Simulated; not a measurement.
# TiO2, space group P4_2/mnm: a projected density of states

Run with the program's Python interface.

`pdos.py`:
```python
import dft as az
import numpy as np

KGRID = (4, 4, 6)
EXTRA_BANDS = 18


def main() -> None:
    crystal = (
        az.Lattice.from_parameters(4.5922, 4.5922, 2.9574, alpha=90, beta=90, gamma=90)
        .space_group(136, hermann_mauguin="P42/mnm")
        .atom("Ti", (0.0, 0.0, 0.0))
        .atom("O", (0.30496, 0.30496, 0.0))
    )

    calculation = crystal.calculation()
    calculation = calculation.basis(19 * az.Ha).functional(az.Functional.LDA)
    calculation = calculation.occupations(az.OccupationsMethod.FIXED)
    calculation = calculation.kpoints(*KGRID)
    calculation = calculation.scf(extra_bands=EXTRA_BANDS)
    calculation = calculation.density_of_states(projected=True, method="smearing", broadening_width=0.15, energy_step=0.1)
    outcome = calculation.run(threads=1, pin="off")
    rep = outcome.report

    dos = outcome.density_of_states()
    energy = np.asarray(dos.energies_ev) - dos.fermi_ev
    curves = {}
    for site in outcome.projected_density_of_states().sites:
        for shell in site.shells:
            weight = sum(np.sum(curve.g_bin_mean_per_ev, axis=0) for curve in shell.curves)
            name = f"{site.species} {shell.label}"
            curves[name] = curves.get(name, 0) + weight

    print("E-EF   " + " ".join(f"{name:>8s}" for name in curves))
    for e in np.arange(-10, 6 + 0.1, 0.5):
        print(f"{e:5.1f}  " + " ".join(f"{np.interp(e, energy, g):8.3f}" for g in curves.values()))


if __name__ == "__main__":
    main()
```

`python pdos.py` gives:
```text
E-EF      Ti 3S    Ti 4S    Ti 3P    Ti 3D     O 2S     O 2P
-10.0     0.000    0.000    0.000    0.000    0.000    0.000
 -9.5     0.000    0.000    0.000    0.000    0.000    0.000
 -9.0     0.000    0.000    0.000    0.000    0.000    0.000
 -8.5     0.000    0.000    0.000    0.000    0.000    0.000
 -8.0     0.000    0.000    0.000    0.000    0.000    0.000
 -7.5     0.000    0.000    0.000    0.000    0.000    0.000
 -7.0     0.000    0.000    0.000    0.000    0.000    0.000
 -6.5     0.000    0.000    0.000    0.000    0.000    0.000
 -6.0     0.001    0.003    0.000    0.006    0.000    0.019
 -5.5     0.025    0.052    0.004    0.277    0.013    0.713
 -5.0     0.046    0.114    0.030    0.986    0.029    2.648
 -4.5     0.032    0.147    0.074    1.845    0.026    5.578
 -4.0     0.012    0.054    0.021    1.255    0.017    3.020
 -3.5     0.021    0.079    0.029    0.958    0.075    3.600
 -3.0     0.021    0.061    0.024    0.614    0.073    3.075
 -2.5     0.010    0.025    0.051    0.412    0.039    3.520
 -2.0     0.008    0.021    0.056    0.776    0.047    5.206
 -1.5     0.004    0.018    0.028    0.477    0.013    3.987
 -1.0     0.003    0.008    0.022    0.400    0.022    5.437
 -0.5     0.000    0.000    0.002    0.032    0.002    1.073
  0.0     0.000    0.000    0.000    0.004    0.000    0.155
  0.5     0.000    0.000    0.000    0.000    0.000    0.000
  1.0     0.000    0.000    0.000    0.000    0.000    0.000
  1.5     0.000    0.000    0.000    0.006    0.000    0.000
  2.0     0.000    0.016    0.001    2.416    0.008    0.141
  2.5     0.002    0.051    0.003    5.277    0.022    0.672
  3.0     0.002    0.026    0.004    6.871    0.039    1.119
  3.5     0.001    0.043    0.001    3.582    0.012    1.178
  4.0     0.001    0.008    0.000    1.465    0.003    0.616
  4.5     0.000    0.000    0.000    0.152    0.011    0.049
  5.0     0.006    0.008    0.002    1.797    0.350    0.228
  5.5     0.002    0.009    0.003    1.348    0.195    0.343
  6.0     0.008    0.028    0.008    3.028    0.370    1.071
```

The run is spin-unpolarised. Semilocal gaps usually lie well under measured ones. Under fixed occupations the level called the Fermi level is the highest filled one on the SCF mesh; off the mesh a filled band can lie a little above it. The crystal has a gap of about 1.81 eV on the mesh; density of states inside it is the tail of the broadening. The starting cell is as deposited in a crystallographic database; the results hold for this polymorph, which needn't be the stable one. Curves are summed over the cell's atoms. Only shells that the potentials hold have channels, so projections don't add up to the total, least of all where a shell is missing (p of most metals); heights and places of peaks move with the mesh. The density of states is complete only as far up as bands were computed. Finished in 6.3 s on 1 thread of Arm Neoverse V1, with other jobs on the host, peak memory 0.41 GiB.
